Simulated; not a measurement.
# Bi2Pd: one candidate structure, part 2 of 4

Aim: relax Bi2Pd from this start, structure reported for this formula (C2/m, No. 12), and see where it ends.

DFT PBE, scalar-relativistic, plane waves, PAW. The steps go on from the part before.

## Step 3: A loose first relaxation

File input.yaml:

```yaml
crystal:
  lattice:
    - [6.37, -2.125, 0.0]
    - [6.37, 2.125, 0.0]
    - [-1.23385, 0.0, 5.529]
  atoms:
    - { symbol: Bi, position: [0.156, 0.156, 0.321] }
    - { symbol: Bi, position: [0.844, 0.844, 0.679] }
    - { symbol: Bi, position: [0.576, 0.576, 0.796] }
    - { symbol: Bi, position: [0.424, 0.424, 0.204] }
    - { symbol: Pd, position: [0.226, 0.226, 0.82] }
    - { symbol: Pd, position: [0.774, 0.774, 0.18] }
basis:
  ecutwfc: 420
kpoints:
  mp_grid: { grid: [4, 4, 4] }
hamiltonian:
  xc: pbe
scf:
  occupations: { method: gaussian, width: 0.1 }
  lower_state_search: "off"
output:
  forces: true
  stress: true
  eigenvalues: true
relax:
  adjacent_minimum: "off"
  f_tol: 0.04
  max_steps: 70
  cell: { stress_tol: 0.4 }
```

Started as:

```bash
> dft run input.yaml --threads 1 --pin off --max-ram 2560MiB --backend cpu --events-out ev --progress --plain --runs-dir out
```

The program printed:

```text
Warning: RAYON_NUM_THREADS=1 ignored (pool sized by the plan → 1); use --threads N
Engine: dft, aarch64-unknown-linux-gnu
Pseudopotentials: kind: paw
Pseudopotential: Bi, paw, valence charge 15, recommended cutoff 420 eV (normal), Bi.paw
Pseudopotential: Pd, paw, valence charge 18, recommended cutoff 420 eV (normal), Pd.paw
Functional definition: PBE
  parameter kappa = 0.804
  parameter beta = 0.06672455060314922
  exchange = pbe_x(kappa = kappa, mu = beta*pi^2/3)
  correlation = pbe_c(beta = beta)
Crystal: 6 atoms, lattice volume = 149.684 Å³
Basis set: ecut = 420 eV, 2919 PW (Γ), exchange–correlation on 90×90×80 points (8 copies of the dense FFT grid, shifted against one another)
Bands: 58, of which v1, the nominal top of the filled ones, is band 48 counted from 1 (47 counted from 0)
Symmetry: 4 space group operations
Space group: C2/m (ITA 12), of the structure as read, at distance tolerance 5.3e-5 Å
k-points: 24 of 64
Non-local potential: Bi, projectors of the file, l = 0: 2, l = 1: 2, l = 2: 2, l = 3: 2
Non-local potential: Pd, projectors of the file, l = 0: 2, l = 1: 2, l = 2: 2, l = 3: 1
PAW form: soft (Blöchl's): semilocal exchange-correlation on the pseudo side does not see the compensation charge
PAW one-centre angular grid: Bi, 590 points (default); XC on 64 Gauss nodes
PAW one-centre angular grid: Pd, 590 points (default); XC on 64 Gauss nodes
Initial density: superposition of atomic densities (neutral atoms: chi_scale 0, normalization atom), corrected by the library's trained network
Initial wavefunctions: pseudopotential atomic-orbital guess
Functional: x = pbe(κ = 0.804, μ = 0.2195149727645171), c = pbe(β = 0.06672455060314922)
SCF iter   1: F=—  HF=-63533.241432 eV  |F-HF|=—  |Δ(HF+E_count)|=         —  Δρ=2.34e-3  dr2=1.30e-2  ethr=1.77e-3  ⟨swp⟩=7.5  Hψ=5472  notcnv=0  defer=11
preconditioner: auto → Kerker (q_TF=auto, 2.534 Å⁻¹)  [metal: Δε(μ)=0.087 eV  Ē_g=17.234 eV  σ=0.100 eV  W_gap=0.45  n_scr=38 (ndim 8)  ℏωp=27.1 eV  f_vac=0.001  D(μ)=1.88/eV (n_scr^D=6)]
SCF iter   2: F=—  HF=-63533.242808 eV  |F-HF|=—  |Δ(HF+E_count)|=   1.38e-3  Δρ=1.38e-3  dr2=5.08e-3  ethr=1.35e-5  ⟨swp⟩=2.2  Hψ=2011  notcnv=0  defer=13
SCF iter   3: F=—  HF=-63533.242649 eV  |F-HF|=—  |Δ(HF+E_count)|=   1.59e-4  Δρ=2.70e-4  dr2=4.31e-4  ethr=5.30e-6  ⟨swp⟩=2.0  Hψ=1471  notcnv=0  defer=13
SCF iter   4: F=—  HF=-63533.242569 eV  |F-HF|=—  |Δ(HF+E_count)|=   7.94e-5  Δρ=1.04e-4  dr2=4.38e-5  ethr=4.49e-7  ⟨swp⟩=2.0  Hψ=1614  notcnv=0  defer=13
SCF iter   5: F=—  HF=-63533.242582 eV  |F-HF|=—  |Δ(HF+E_count)|=   1.29e-5  Δρ=3.25e-5  dr2=5.00e-6  ethr=4.56e-8  ⟨swp⟩=2.0  Hψ=1642  notcnv=0  defer=13
SCF iter   6: F=—  HF=-63533.242582 eV  |F-HF|=—  |Δ(HF+E_count)|=   4.71e-7  Δρ=1.33e-5  dr2=6.79e-7  ethr=5.21e-9  ⟨swp⟩=2.0  Hψ=1782  notcnv=0  defer=13
SCF iter   7: F=-63533.242582 eV  HF=-63533.242582 eV  |F-HF|=2.58e-8  |Δ(HF+E_count)|=   7.42e-8  Δρ=5.01e-6  dr2=6.08e-8  ethr=1.04e-10  ⟨swp⟩=10.7  Hψ=6883  notcnv=0
SCF 1 converged in 7 iterations: F = -63533.242582 eV  dr2 = 6.08e-8
relax step   1: F+E_penalty+E_count = -63533.24258157 eV  Δ(F+E_penalty+E_count) = +0.000e0 eV  max|allowed force component| = 3.945e-1 eV/Å  Δτ_max = 0.0000 Å  P = +4.277 GPa  Ω = 149.684 Å³  (7 SCF iters, dr2 threshold 1.00e-7 eV, accepted)
Crystal: 6 atoms, lattice volume = 165.940 Å³
Basis set: ecut = 420 eV, 3253 PW (Γ), exchange–correlation on 90×90×80 points (8 copies of the dense FFT grid, shifted against one another)
Initial density: handed on by an earlier stage of this run
Initial wavefunctions: those handed on with the density
iter 1 solved again at ethr=7.52e-4 eV; its pass at ethr=3.10e-3 eV (dr2=7.22e-1 eV) is discarded
SCF iter   1: F=—  HF=-63533.368973 eV  |F-HF|=—  |Δ(HF+E_count)|=         —  Δρ=1.45e-2  dr2=7.04e-1  ethr=7.52e-4  ⟨swp⟩=1.2  Hψ=7620  notcnv=0
preconditioner: auto → Kerker (q_TF=auto, 2.490 Å⁻¹)  [metal: Δε(μ)=0.037 eV  Ē_g=16.784 eV  σ=0.100 eV  W_gap=0.21  n_scr=42 (ndim 8)  ℏωp=25.8 eV  f_vac=0.006  D(μ)=2.45/eV (n_scr^D=12)]
SCF iter   2: F=—  HF=-63533.289135 eV  |F-HF|=—  |Δ(HF+E_count)|=   7.98e-2  Δρ=7.03e-3  dr2=1.93e-1  ethr=7.34e-4  ⟨swp⟩=1.9  Hψ=1463  notcnv=0
SCF iter   3: F=—  HF=-63533.257963 eV  |F-HF|=—  |Δ(HF+E_count)|=   3.12e-2  Δρ=1.55e-3  dr2=1.48e-2  ethr=2.01e-4  ⟨swp⟩=1.5  Hψ=1442  notcnv=0
SCF iter   4: F=—  HF=-63533.256140 eV  |F-HF|=—  |Δ(HF+E_count)|=   1.82e-3  Δρ=4.86e-4  dr2=7.64e-4  ethr=1.55e-5  ⟨swp⟩=1.7  Hψ=1634  notcnv=0
SCF iter   5: F=—  HF=-63533.256004 eV  |F-HF|=—  |Δ(HF+E_count)|=   1.36e-4  Δρ=1.57e-4  dr2=1.17e-4  ethr=7.96e-7  ⟨swp⟩=2.0  Hψ=1780  notcnv=0
SCF iter   6: F=—  HF=-63533.256029 eV  |F-HF|=—  |Δ(HF+E_count)|=   2.52e-5  Δρ=4.99e-5  dr2=6.36e-6  ethr=1.21e-7  ⟨swp⟩=2.0  Hψ=1605  notcnv=0
SCF iter   7: F=—  HF=-63533.256028 eV  |F-HF|=—  |Δ(HF+E_count)|=   3.65e-7  Δρ=1.49e-5  dr2=9.21e-7  ethr=6.63e-9  ⟨swp⟩=2.0  Hψ=1779  notcnv=0
SCF iter   8: F=-63533.256028 eV  HF=-63533.256028 eV  |F-HF|=9.41e-8  |Δ(HF+E_count)|=   5.21e-8  Δρ=7.16e-6  dr2=1.50e-7  ethr=6.25e-10  ⟨swp⟩=9.1  Hψ=5812  notcnv=0
SCF 2 converged in 8 iterations: F = -63533.256028 eV  dr2 = 1.50e-7
relax step   2: F+E_penalty+E_count = -63533.25602827 eV  Δ(F+E_penalty+E_count) = -1.345e-2 eV  max|allowed force component| = 2.717e-1 eV/Å  Δτ_max = 0.0732 Å  P = -3.657 GPa  Ω = 165.940 Å³  energy of the carried Pulay correction = -4.480e-3 eV  (8 SCF iters, dr2 threshold 6.00e-7 eV, accepted)
Crystal: 6 atoms, lattice volume = 157.986 Å³
Basis set: ecut = 420 eV, 3103 PW (Γ), exchange–correlation on 90×90×80 points (8 copies of the dense FFT grid, shifted against one another)
iter 1 solved again at ethr=1.59e-4 eV; its pass at ethr=3.10e-3 eV (dr2=1.52e-1 eV) is discarded
SCF iter   1: F=—  HF=-63533.391599 eV  |F-HF|=—  |Δ(HF+E_count)|=         —  Δρ=6.58e-3  dr2=1.54e-1  ethr=1.59e-4  ⟨swp⟩=1.3  Hψ=6434  notcnv=0
preconditioner: auto → Kerker (q_TF=auto, 2.511 Å⁻¹)  [metal: Δε(μ)=0.011 eV  Ē_g=16.973 eV  σ=0.100 eV  W_gap=0.06  n_scr=38 (ndim 8)  ℏωp=26.4 eV  f_vac=0.001  D(μ)=1.86/eV (n_scr^D=6)]
SCF iter   2: F=—  HF=-63533.376393 eV  |F-HF|=—  |Δ(HF+E_count)|=   1.52e-2  Δρ=3.15e-3  dr2=4.44e-2  ethr=1.59e-4  ⟨swp⟩=1.0  Hψ=1392  notcnv=0
SCF iter   3: F=—  HF=-63533.370188 eV  |F-HF|=—  |Δ(HF+E_count)|=   6.20e-3  Δρ=6.93e-4  dr2=3.31e-3  ethr=4.62e-5  ⟨swp⟩=1.3  Hψ=1399  notcnv=0
SCF iter   4: F=—  HF=-63533.369864 eV  |F-HF|=—  |Δ(HF+E_count)|=   3.23e-4  Δρ=2.15e-4  dr2=1.19e-4  ethr=3.45e-6  ⟨swp⟩=2.0  Hψ=1695  notcnv=0
SCF iter   5: F=—  HF=-63533.369882 eV  |F-HF|=—  |Δ(HF+E_count)|=   1.74e-5  Δρ=7.57e-5  dr2=2.39e-5  ethr=1.23e-7  ⟨swp⟩=2.0  Hψ=1773  notcnv=0
SCF iter   6: F=—  HF=-63533.369879 eV  |F-HF|=—  |Δ(HF+E_count)|=   2.83e-6  Δρ=2.57e-5  dr2=1.62e-6  ethr=2.49e-8  ⟨swp⟩=2.0  Hψ=1631  notcnv=0
SCF iter   7: F=-63533.369879 eV  HF=-63533.369879 eV  |F-HF|=8.09e-8  |Δ(HF+E_count)|=   9.74e-8  Δρ=7.57e-6  dr2=2.43e-7  ethr=6.25e-10  ⟨swp⟩=7.4  Hψ=5885  notcnv=0
SCF 3 converged in 7 iterations: F = -63533.369879 eV  dr2 = 2.43e-7
relax step   3: F+E_penalty+E_count = -63533.36987867 eV  Δ(F+E_penalty+E_count) = -1.139e-1 eV  max|allowed force component| = 6.222e-2 eV/Å  Δτ_max = 0.0335 Å  P = -0.569 GPa  Ω = 157.986 Å³  energy of the carried Pulay correction = -2.347e-3 eV  (7 SCF iters, dr2 threshold 6.00e-7 eV, accepted)
Crystal: 6 atoms, lattice volume = 157.538 Å³
Basis set: ecut = 420 eV, 3099 PW (Γ), exchange–correlation on 90×90×80 points (8 copies of the dense FFT grid, shifted against one another)
iter 1 solved again at ethr=2.55e-6 eV; its pass at ethr=3.10e-3 eV (dr2=2.45e-3 eV) is discarded
SCF iter   1: F=—  HF=-63533.374767 eV  |F-HF|=—  |Δ(HF+E_count)|=         —  Δρ=1.35e-3  dr2=2.39e-3  ethr=2.55e-6  ⟨swp⟩=2.0  Hψ=7306  notcnv=0
preconditioner: auto → Kerker (q_TF=auto, 2.512 Å⁻¹)  [metal: Δε(μ)=0.145 eV  Ē_g=16.988 eV  σ=0.100 eV  W_gap=0.50  n_scr=38 (ndim 8)  ℏωp=26.5 eV  f_vac=0.002  D(μ)=1.92/eV (n_scr^D=6)]
SCF iter   2: F=—  HF=-63533.374306 eV  |F-HF|=—  |Δ(HF+E_count)|=   4.62e-4  Δρ=7.74e-4  dr2=7.87e-4  ethr=2.49e-6  ⟨swp⟩=1.6  Hψ=1411  notcnv=0
SCF iter   3: F=—  HF=-63533.374133 eV  |F-HF|=—  |Δ(HF+E_count)|=   1.72e-4  Δρ=1.11e-4  dr2=2.92e-5  ethr=8.20e-7  ⟨swp⟩=2.0  Hψ=1900  notcnv=0
SCF iter   4: F=—  HF=-63533.374166 eV  |F-HF|=—  |Δ(HF+E_count)|=   3.31e-5  Δρ=4.21e-5  dr2=5.15e-6  ethr=3.04e-8  ⟨swp⟩=2.0  Hψ=1982  notcnv=0
SCF iter   5: F=—  HF=-63533.374166 eV  |F-HF|=—  |Δ(HF+E_count)|=   6.34e-7  Δρ=1.67e-5  dr2=1.57e-6  ethr=5.37e-9  ⟨swp⟩=2.0  Hψ=1805  notcnv=0
SCF iter   6: F=-63533.374165 eV  HF=-63533.374165 eV  |F-HF|=1.28e-7  |Δ(HF+E_count)|=   1.80e-7  Δρ=9.59e-6  dr2=2.12e-7  ethr=6.25e-10  ⟨swp⟩=6.6  Hψ=5370  notcnv=0
SCF 4 converged in 6 iterations: F = -63533.374165 eV  dr2 = 2.12e-7
relax step   4: F+E_penalty+E_count = -63533.37416533 eV  Δ(F+E_penalty+E_count) = -4.287e-3 eV  max|allowed force component| = 3.594e-2 eV/Å  Δτ_max = 0.0172 Å  P = -0.385 GPa  Ω = 157.538 Å³  energy of the carried Pulay correction = -2.223e-3 eV  (6 SCF iters, dr2 threshold 6.00e-7 eV, accepted)
Crystal: 6 atoms, lattice volume = 156.460 Å³
Basis set: ecut = 420 eV, 3063 PW (Γ), exchange–correlation on 90×90×80 points (8 copies of the dense FFT grid, shifted against one another)
iter 1 solved again at ethr=4.75e-6 eV; its pass at ethr=3.10e-3 eV (dr2=4.56e-3 eV) is discarded
SCF iter   1: F=—  HF=-63533.377064 eV  |F-HF|=—  |Δ(HF+E_count)|=         —  Δρ=1.58e-3  dr2=4.32e-3  ethr=4.75e-6  ⟨swp⟩=2.0  Hψ=7156  notcnv=0
preconditioner: auto → Resta (q_TF=auto, 2.515 Å⁻¹)  ε∞=3.4  [insulator: Δε(μ)=0.150 eV  Ē_g=17.016 eV  σ=0.100 eV  W_gap=0.55  n_scr=36 (ndim 8)  ℏωp=26.6 eV  f_vac=0.002  D(μ)=2.10/eV (n_scr^D=10)  ε∞_Penn≈3.4]
SCF iter   2: F=—  HF=-63533.376186 eV  |F-HF|=—  |Δ(HF+E_count)|=   8.78e-4  Δρ=7.68e-4  dr2=8.17e-4  ethr=4.50e-6  ⟨swp⟩=2.0  Hψ=1588  notcnv=0
SCF iter   3: F=—  HF=-63533.376026 eV  |F-HF|=—  |Δ(HF+E_count)|=   1.60e-4  Δρ=1.41e-4  dr2=2.99e-5  ethr=8.51e-7  ⟨swp⟩=2.0  Hψ=1758  notcnv=0
SCF iter   4: F=—  HF=-63533.376110 eV  |F-HF|=—  |Δ(HF+E_count)|=   8.42e-5  Δρ=3.41e-5  dr2=1.34e-6  ethr=3.11e-8  ⟨swp⟩=2.2  Hψ=1886  notcnv=0
iter 5 did not close the SCF: its close was put off for the readings that it lacked (scf_convergence_deferred on its scf_iter line)
SCF iter   5: F=-63533.376110 eV  HF=-63533.376110 eV  |F-HF|=1.71e-8  |Δ(HF+E_count)|=   3.07e-8  Δρ=9.08e-6  dr2=1.24e-7  ethr=1.40e-9  ⟨swp⟩=2.0  Hψ=2498  notcnv=0
SCF iter   6: F=-63533.376110 eV  HF=-63533.376110 eV  |F-HF|=4.58e-10  |Δ(HF+E_count)|=   4.08e-8  Δρ=1.70e-6  dr2=5.43e-9  ethr=1.29e-10  ⟨swp⟩=2.6  Hψ=4703  notcnv=0
SCF 5 converged in 6 iterations: F = -63533.376110 eV  dr2 = 5.43e-9
relax step   5: F+E_penalty+E_count = -63533.37611021 eV  Δ(F+E_penalty+E_count) = -1.945e-3 eV  max|allowed force component| = 2.038e-2 eV/Å  Δτ_max = 0.0169 Å  P = +0.075 GPa  Ω = 156.460 Å³  energy of the carried Pulay correction = -1.925e-3 eV  (6 SCF iters, dr2 threshold 5.11e-7 eV, accepted)
Basis set: ecut = 420 eV, 3063 PW (Γ), exchange–correlation on 96×96×80 points (8 copies of the dense FFT grid, shifted against one another)
Initial wavefunctions: pseudopotential atomic-orbital guess (no wavefunctions were taken with the density)
iter 1 solved again at ethr=9.55e-8 eV; its pass at ethr=3.10e-3 eV (dr2=9.17e-5 eV) is discarded
SCF iter   1: F=—  HF=-63533.376647 eV  |F-HF|=—  |Δ(HF+E_count)|=         —  Δρ=3.24e-4  dr2=4.65e-6  ethr=9.55e-8  ⟨swp⟩=3.8  Hψ=9497  notcnv=0
preconditioner: auto → Resta (q_TF=auto, 2.515 Å⁻¹)  ε∞=3.4  [insulator: Δε(μ)=0.149 eV  Ē_g=17.016 eV  σ=0.100 eV  W_gap=0.55  n_scr=36 (ndim 8)  ℏωp=26.6 eV  f_vac=0.002  D(μ)=2.11/eV (n_scr^D=10)  ε∞_Penn≈3.4]
SCF iter   2: F=—  HF=-63533.377456 eV  |F-HF|=—  |Δ(HF+E_count)|=   8.09e-4  Δρ=1.64e-4  dr2=1.15e-6  ethr=4.84e-9  ⟨swp⟩=2.1  Hψ=1880  notcnv=0
SCF iter   3: F=—  HF=-63533.377772 eV  |F-HF|=—  |Δ(HF+E_count)|=   3.16e-4  Δρ=7.81e-6  dr2=1.42e-8  ethr=1.19e-9  ⟨swp⟩=2.0  Hψ=1798  notcnv=0
iter 4 did not close the SCF: its close was put off for the readings that it lacked (scf_convergence_deferred on its scf_iter line)
SCF iter   4: F=-63533.377773 eV  HF=-63533.377773 eV  |F-HF|=4.51e-10  |Δ(HF+E_count)|=   5.73e-7  Δρ=7.65e-7  dr2=4.07e-10  ethr=1.48e-11  ⟨swp⟩=2.0  Hψ=2516  notcnv=0
iter 5 did not close the SCF: its close was put off for the readings that it lacked (scf_convergence_deferred on its scf_iter line)
SCF iter   5: F=-63533.377773 eV  HF=-63533.377773 eV  |F-HF|=3.20e-10  |Δ(HF+E_count)|=  2.47e-10  Δρ=2.73e-7  dr2=6.15e-11  ethr=1.00e-12  ⟨swp⟩=1.0  Hψ=1393  notcnv=0
SCF iter   6: F=-63533.377773 eV  HF=-63533.377773 eV  |F-HF|=0.00e0  |Δ(HF+E_count)|=  3.49e-10  Δρ=4.44e-8  dr2=3.70e-12  ethr=1.00e-12  ⟨swp⟩=2.4  Hψ=3594  notcnv=0
SCF 6 converged in 6 iterations: F = -63533.377773 eV  dr2 = 3.70e-12
relax step   6: F+E_penalty+E_count = -63533.37777279 eV  Δ(F+E_penalty+E_count) = -1.663e-3 eV  max|allowed force component| = 2.053e-2 eV/Å  Δτ_max = 0.0000 Å  P = +0.065 GPa  Ω = 156.460 Å³  stress off target by 1.90e-1 GPa  SCF on the basis re-selected at this cell (its energy is not comparable with the rows above)  (6 SCF iters)
basis re-selected at this cell: Δ(F+E_penalty+E_count) = -1.663e-3 eV, ΔP = -0.011 GPa vs the last step (what re-selecting the basis moved, of the pressure what is left beyond the Pulay correction that the steps carried, after the strain that the cell walked since its last selection, with what the two solves' SCF thresholds leave and, on support functions, any second-order correction that the steps lacked; it is no measure of the basis error at this ecutwfc). The dense FFT grid was sized anew with the basis: this SCF ran on 48×48×40 points, the steps before it on 45×45×40, so part of this shift can come from that change (see relax.cell in the input reference). This SCF's stress stands 1.90e-1 GPa from its target on what of the cell is left free (relax.cell.stress_tol is 4.00e-1 GPa) and its largest allowed force component is 2.05e-2 eV/Å (relax.f_tol is 4.00e-2 eV/Å): within both
SCF converged after 6 iterations
Free energy (F): -63533.377773 eV
Harris-Foulkes:  -63533.377773 eV  (|F-HF|=0.00e0)
Internal energy: -63533.367209 eV  (E = F + TS)
E sigma→0 (E₀):  -63533.372491 eV
Entropy (-TS):   -0.010564 eV (-1.761 meV/atom)
Fermi energy:    13.018512 eV
--- Per-component energies (eV) ---
  E_band       = -783.892899
  E_kinetic    = 2238.352045
  E_local      = -11512.018656  (includes V_loc(G=0)·N_el)
  E_nonlocal   = 2675.629352
  E_hartree    = 4311.094302
  E_xc         = -943.029737
  E_vxc        = -1001.036883  (∫ρ·V_xc dr)
  E_paw        = -50155.498984  (= ΣΔE_a)
  E_vpaw       = -1807.006033  (= ΣTr[D̂ρ^β])
  E_aug_tail   = -0.001343  (compensation charges beyond the density's cutoff)
  E_ewald      = -10147.894189
  E_smearing   = -0.010564  (= −TS)
  E_closure    = 0.000000  (closes the sum)
  Σ components = -63533.377773   (vs F -63533.377773, Δ=0.00e0)
--- Forces (eV/Å), atoms counted from 1 ---
  atom   1  Bi     0.01126565     0.00000000     0.01186837
  atom   2  Bi    -0.01126565    -0.00000000    -0.01186837
  atom   3  Bi     0.02053153    -0.00000000    -0.02012023
  atom   4  Bi    -0.02053153     0.00000000     0.02012023
  atom   5  Pd    -0.01757051     0.00000000     0.00467064
  atom   6  Pd     0.01757051    -0.00000000    -0.00467064
  max |Σ_I F_I| component: 0.00e0 eV/Å
--- Stress (GPa, compression-positive) ---
        0.027456      -0.000000       0.075210
       -0.000000       0.011269       0.000000
        0.075210       0.000000       0.154823
  P = ⅓ Tr σ = 0.0645 GPa (0.645 kbar)
--- Band table (eV; the first three rows and the last of 24) ---
  k-point 0: bands = ["-71.4961", "-71.4874", "-37.3038", "-37.2589", "-37.2410", "-37.2300", "-37.2116", "-37.2037", "-9.9601", "-9.9258", "-9.9108", "-9.9082", "-9.9064", "-9.8905", "-9.8813", "-9.8801", "-9.8598", "-9.8567", "-9.8421", "-9.8051", "-9.8018", "-9.7695", "-9.7654", "-9.7595", "-9.7535", "-9.7434", "-9.7370", "-9.7293", "0.1019", "2.6106", "2.7310", "2.8720", "8.1264", "8.5541", "8.6151", "8.8979", "9.2319", "9.2458", "9.9176", "10.4354", "10.5445", "10.6145", "10.8415", "10.8538", "11.1147", "11.8392", "12.7552", "13.0932", "13.2997", "15.2304", "15.3404", "15.6861", "16.2327", "16.4852", "16.9739", "17.2864", "17.8659", "19.2642"]
  k-point 1: bands = ["-71.4961", "-71.4874", "-37.3038", "-37.2588", "-37.2411", "-37.2301", "-37.2116", "-37.2037", "-9.9591", "-9.9282", "-9.9142", "-9.9066", "-9.9017", "-9.8852", "-9.8813", "-9.8798", "-9.8628", "-9.8581", "-9.8453", "-9.8240", "-9.7826", "-9.7802", "-9.7638", "-9.7570", "-9.7507", "-9.7427", "-9.7358", "-9.7248", "0.3641", "2.0240", "2.6586", "3.1533", "7.6698", "8.1900", "8.8678", "9.1157", "9.3406", "9.6725", "9.8496", "10.3790", "10.5707", "10.6100", "10.6484", "10.8629", "11.2071", "12.4009", "12.8406", "13.5668", "14.0571", "14.5633", "14.6485", "15.3007", "15.3210", "16.1090", "16.8260", "18.0746", "18.5151", "19.7379"]
  k-point 2: bands = ["-71.4961", "-71.4874", "-37.3038", "-37.2588", "-37.2411", "-37.2302", "-37.2116", "-37.2038", "-9.9576", "-9.9294", "-9.9156", "-9.9062", "-9.8956", "-9.8838", "-9.8822", "-9.8781", "-9.8689", "-9.8593", "-9.8412", "-9.8411", "-9.7808", "-9.7699", "-9.7616", "-9.7586", "-9.7503", "-9.7487", "-9.7297", "-9.7229", "1.0178", "1.1744", "2.5441", "3.3794", "7.5383", "8.1344", "8.5718", "8.8745", "9.3440", "9.9075", "10.0968", "10.3429", "10.3844", "10.4013", "10.8530", "11.0647", "12.2657", "12.8331", "13.1540", "13.7010", "13.8385", "14.3162", "14.4380", "14.4677", "15.3875", "15.8248", "16.3833", "17.8484", "18.7588", "19.0909"]
  k-point 23: bands = ["-71.4961", "-71.4874", "-37.3038", "-37.2588", "-37.2411", "-37.2302", "-37.2116", "-37.2038", "-9.9632", "-9.9252", "-9.9164", "-9.9098", "-9.9068", "-9.8846", "-9.8789", "-9.8769", "-9.8756", "-9.8521", "-9.8496", "-9.8249", "-9.7719", "-9.7689", "-9.7630", "-9.7613", "-9.7506", "-9.7486", "-9.7354", "-9.7169", "1.1671", "1.8692", "2.0282", "2.4113", "8.3630", "8.6574", "9.0216", "9.3442", "9.4421", "9.8938", "10.0227", "10.1637", "10.2755", "10.4567", "10.8661", "11.0629", "11.6674", "11.8107", "12.1486", "13.1878", "13.5307", "14.8013", "15.4231", "15.4848", "16.1722", "16.3885", "17.7118", "17.7327", "18.4706", "18.5345"]
--- Relaxed structure (5 steps of the walk, 5 accepted, 1 SCFs on fresh bases) ---
  F+E_penalty+E_count = -63533.37777279 eV   max|allowed force component| = 2.053e-2 eV/Å   (the final SCF, on the basis selected at the relaxed cell)
  cell:  # Å, volume = 156.4597 Å³
    - [6.431254149566566, -2.161636439118772, -0.07669742762754078]
    - [6.431254149566566, 2.161636439118772, -0.07669742762754078]
    - [-1.3122861867810645, 0.0, 5.642872612760312]
  atoms:
    - { symbol: Bi, position: [0.16032789517787666, 0.16032789517787666, 0.31724935186474934] }
    - { symbol: Bi, position: [0.8396721048221233, 0.8396721048221233, 0.6827506481352507] }
    - { symbol: Bi, position: [0.5702030009962965, 0.5702030009962965, 0.7924954753669122] }
    - { symbol: Bi, position: [0.42979699900370355, 0.42979699900370355, 0.20750452463308774] }
    - { symbol: Pd, position: [0.22194365817017697, 0.22194365817017697, 0.8292043521515043] }
    - { symbol: Pd, position: [0.778056341829823, 0.778056341829823, 0.17079564784849563] }
```

Wall time 76 s (1 thread of Arm Neoverse V1, shared host); peak memory 0.51 GiB.

Relaxation path:

| step | E - E(step 1) (eV/cell) | largest force component (eV/Å) | pressure (GPa) | volume (Å³) |
| --- | --- | --- | --- | --- |
| 1 | 0.0000 | 0.3945 | 4.28 | 149.68 |
| 2 | -0.0134 | 0.2717 | -3.66 | 165.94 |
| 3 | -0.1273 | 0.0622 | -0.57 | 157.99 |
| 4 | -0.1316 | 0.0359 | -0.39 | 157.54 |
| 5 | -0.1335 | 0.0204 | 0.08 | 156.46 |
| 6 | -0.1352 | 0.0205 | 0.06 | 156.46 |

Step 1 is the start. Step 6 repeats the geometry before it on a plane-wave basis chosen anew for that cell, so its energy need not be comparable with the rows above.

Lengths and angles in the start's conventional setting:

|  | before | after | change |
| --- | --- | --- | --- |
| a (Å) | 12.740 | 12.863 | +1.0 % |
| b (Å) | 4.250 | 4.323 | +1.7 % |
| c (Å) | 5.665 | 5.793 | +2.3 % |
| β (°) | 102.58 | 103.78 | +1.2 % |
| volume (Å³/atom) | 24.95 | 26.08 | +4.5 % |
| shortest distance (Å) | 2.773 | 2.881 | +3.9 % |
| space group (0.01 Å) | C2/m | C2/m | same |

The run keeps the 4 symmetry operations of the start, so it could not have lowered the symmetry.

(Part 2 of 4 ends here.)
